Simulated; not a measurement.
# LiHg3S2: from a guess to a relaxed structure, part 2 of 2

Where does this trial cell of LiHg3S2 go when cell and atoms are let free?

DFT PBE, scalar-relativistic, plane waves, PAW.

### 4 Final relaxation

The end of the coarse run is made exact in the group found at a tolerance of 0.06 Å and reduced to its primitive cell.

Contents of input.yaml:

```yaml
crystal:
  lattice:
    - [6.3365598412, 0.0, 0.0]
    - [-3.1682799206, 5.4876217951, 0.0]
    - [0.0, 0.0, 4.4186480636]
  atoms:
    - { symbol: Li, position: [0.0, 0.0, 0.0] }
    - { symbol: Hg, position: [0.5, 0.0, 0.5] }
    - { symbol: Hg, position: [0.0, 0.5, 0.5] }
    - { symbol: Hg, position: [0.5, 0.5, 0.5] }
    - { symbol: S, position: [0.6666666667, 0.3333333333, 0.0] }
    - { symbol: S, position: [0.3333333333, 0.6666666667, 0.0] }
basis:
  ecutwfc: 420
kpoints:
  mp_grid: { grid: [9, 9, 8] }
hamiltonian:
  xc: pbe
scf:
  occupations: { method: gaussian, width: 0.1 }
output:
  forces: true
  stress: true
  eigenvalues: true
relax:
  adjacent_minimum: "off"
  f_tol: 0.01
  max_steps: 80
  cell: { stress_tol: 0.05 }
```

Run with:

```console
$ dft run input.yaml --threads 1 --pin off --max-ram 2048MiB --backend cpu --events-out ev --progress --plain --runs-dir out
```

The program printed, cut to the lines that bear on the results:

```text
Warning: RAYON_NUM_THREADS=1 ignored (pool sized by the plan → 1); use --threads N
[...]
Pseudopotentials: kind: paw
Pseudopotential: Li, paw, valence charge 3, recommended cutoff 420 eV (normal), Li.paw
Pseudopotential: Hg, paw, valence charge 20, recommended cutoff 420 eV (normal), Hg.paw
Pseudopotential: S, paw, valence charge 6, recommended cutoff 420 eV (normal), S.paw
Functional definition: PBE
[...]
Crystal: 6 atoms, lattice volume = 153.648 Å³
Basis set: ecut = 420 eV, 3015 PW (Γ), exchange–correlation on 90×90×60 points (8 copies of the dense FFT grid, shifted against one another)
Bands: 45, of which v1, the nominal top of the filled ones, is band 38 counted from 1 (37 counted from 0)
Symmetry: 24 space group operations
Space group: P6/mmm (ITA 191), of the structure as read, at distance tolerance 5.4e-5 Å
k-points: 60 of 648
[...]
       -0.000000      -0.000000      -0.046947
  P = ⅓ Tr σ = -0.0201 GPa (-0.201 kbar)
--- Band table (eV; the first three rows and the last of 60) ---
[...]
--- Relaxed structure (3 steps of the walk, 3 accepted, 1 SCFs on fresh bases) ---
  F+E_penalty+E_count = -43448.22125928 eV   max|allowed force component| = 7.324e-17 eV/Å   (the final SCF, on the basis selected at the relaxed cell)
  cell:  # Å, volume = 154.8463 Å³
    - [6.420338716413371, 0.0, 3.038018315507792e-34]
    - [-3.2101693582066857, 5.560176429314755, -5.188331417425482e-19]
    - [-2.118489224972359e-34, -4.1776586337337485e-19, 4.337649471636775]
  atoms:
    - { symbol: Li, position: [6.686286683331048e-35, 2.924657857724049e-35, 0.0] }
    - { symbol: Hg, position: [0.5, 1.8055593228630336e-35, 0.5000000000000001] }
    - { symbol: Hg, position: [1.8783840255985428e-20, 0.5, 0.5000000000000001] }
    - { symbol: Hg, position: [0.5, 0.5, 0.5000000000000001] }
    - { symbol: S, position: [0.6666666666666667, 0.33333333333333337, 9.027796614315168e-35] }
    - { symbol: S, position: [0.33333333333333337, 0.6666666666666669, -1.0833355937178202e-34] }
```

Wall time 90 s (1 thread of Intel Xeon Platinum 8259CL at 2.50GHz (Skylake/Cascade Lake), shared host); peak memory 0.72 GiB.

The steps of the relaxation:

```csv
step,energy from step 1 (eV/cell),largest force component (eV/Å),pressure (GPa),volume (Å³)
1,0.0000,0.0000,-0.13,153.65
2,-0.0077,0.0000,0.08,153.66
3,-0.0096,0.0000,-0.02,154.85
4,-0.0098,0.0000,-0.02,154.85
```

Step 1 is the start. Step 4 repeats the geometry before it on a plane-wave basis chosen anew for that cell, so its energy need not be comparable with the rows above.

|  | before | after | change |
| --- | --- | --- | --- |
| a (Å) | 6.337 | 6.420 | +1.3 % |
| b (Å) | 6.337 | 6.420 | +1.3 % |
| c (Å) | 4.419 | 4.338 | -1.8 % |
| volume (Å³/atom) | 25.61 | 25.81 | +0.8 % |
| shortest distance (Å) | 2.868 | 2.853 | -0.5 % |
| space group (0.01 Å) | P6/mmm | P6/mmm | same |

Forces and stress were held to the start's 24 operations: a distortion of lower symmetry was not tested.

### 5 Second relaxation, mesh chosen anew

input.yaml: that of step 4 with these lines changed.

```diff
@@ -2,5 +2,5 @@
   lattice:
-    - [6.3365598412, 0.0, 0.0]
-    - [-3.1682799206, 5.4876217951, 0.0]
-    - [0.0, 0.0, 4.4186480636]
+    - [6.4203387164, 0.0, 0.0]
+    - [-3.2101693582, 5.5601764293, 0.0]
+    - [0.0, 0.0, 4.3376494716]
   atoms:
@@ -15,3 +15,3 @@
 kpoints:
-  mp_grid: { grid: [9, 9, 8] }
+  mp_grid: { grid: [9, 9, 10] }
 hamiltonian:
```

Run with:

```console
$ dft run input.yaml --threads 1 --pin off --max-ram 2048MiB --backend cpu --events-out ev --progress --plain --runs-dir out
```

The program printed, cut to the lines that bear on the results:

```text
Warning: RAYON_NUM_THREADS=1 ignored (pool sized by the plan → 1); use --threads N
[...]
[... 5 set-up lines as earlier in the session ...]
[...]
Crystal: 6 atoms, lattice volume = 154.846 Å³
Basis set: ecut = 420 eV, 3015 PW (Γ), exchange–correlation on 90×90×60 points (8 copies of the dense FFT grid, shifted against one another)
Bands: 45, of which v1, the nominal top of the filled ones, is band 38 counted from 1 (37 counted from 0)
[... 2 set-up lines as earlier in the session ...]
k-points: 72 of 810
[...]
--- Relaxed structure (3 steps of the walk, 3 accepted, 1 SCFs on fresh bases) ---
  F+E_penalty+E_count = -43448.20407609 eV   max|allowed force component| = 1.935e-16 eV/Å   (the final SCF, on the basis selected at the relaxed cell)
  cell:  # Å, volume = 154.8312 Å³
    - [6.432439710245441, 3.070224790475643e-33, 1.1513342964283662e-34]
    - [-3.2162198551227204, 5.570656197384365, 1.072462667327863e-33]
    - [7.778537586781962e-35, 8.815675931686221e-34, 4.320922641761148]
  atoms:
    - { symbol: Li, position: [6.074594524200574e-36, 4.714606955118409e-35, 2.4666840583143327e-35] }
    - { symbol: Hg, position: [0.49999999999999994, 3.8486587388722115e-36, 0.4999999999999999] }
    - { symbol: Hg, position: [-2.7755575615628914e-17, 0.4999999999999999, 0.4999999999999999] }
    - { symbol: Hg, position: [0.4999999999999999, 0.4999999999999999, 0.4999999999999999] }
    - { symbol: S, position: [0.6666666666666666, 0.33333333333333326, -2.3433498553986175e-35] }
    - { symbol: S, position: [0.3333333333333332, 0.6666666666666665, -1.2333420291571677e-35] }
```

It took 1.9 min on 1 thread of Intel Xeon Platinum 8259CL at 2.50GHz (Skylake/Cascade Lake), shared host; peak memory 0.78 GiB.

Relaxation path:

| step | E - E(step 1) (eV/cell) | largest force component (eV/Å) | pressure (GPa) | volume (Å³) |
| --- | --- | --- | --- | --- |
| 1 | 0.0000 | 0.0000 | -0.05 | 154.85 |
| 2 | -0.0002 | 0.0000 | 0.01 | 154.70 |
| 3 | -0.0003 | 0.0000 | 0.02 | 154.83 |
| 4 | -0.0003 | 0.0000 | 0.02 | 154.83 |

Step 1 is the start. Step 4 repeats the geometry before it on a plane-wave basis chosen anew for that cell, so its energy need not be comparable with the rows above.

|  | before | after | change |
| --- | --- | --- | --- |
| a (Å) | 6.420 | 6.432 | +0.2 % |
| b (Å) | 6.420 | 6.432 | +0.2 % |
| c (Å) | 4.338 | 4.321 | -0.4 % |
| volume (Å³/atom) | 25.81 | 25.81 | 0.0 % |
| shortest distance (Å) | 2.853 | 2.849 | -0.1 % |
| space group (0.01 Å) | P6/mmm | P6/mmm | same |

The run keeps the 24 symmetry operations of the start, so it could not have lowered the symmetry.

### 6 Outcome

What follows sums up all 2 parts. Changes of volume or cell count from the first structure of part 1.

| quantity | value |
| --- | --- |
| symmetry at the end (tolerance 0.05 Å) | space group P6/mmm (No. 191) |
| conventional cell | a = 6.432 Å, b = 6.432 Å, c = 4.321 Å, α = 90.00°, β = 90.00°, γ = 120.00° |
| volume | 25.81 Å³/atom |
| energy over the elements | +0.16 eV/atom |
| gap on the mesh | none (metal) |

**Reading.** The space group P6/mmm (No. 191) is kept, and the volume per atom grows by 12.6 % from the first guess. With a positive formation energy it can't be a ground state. No finished test with a distortion of lower symmetry is shown, so the end may be a saddle point. The runs treat Hg without spin-orbit coupling. The final runs have no spin polarisation, so no magnetic state was tried and one may lie lower.
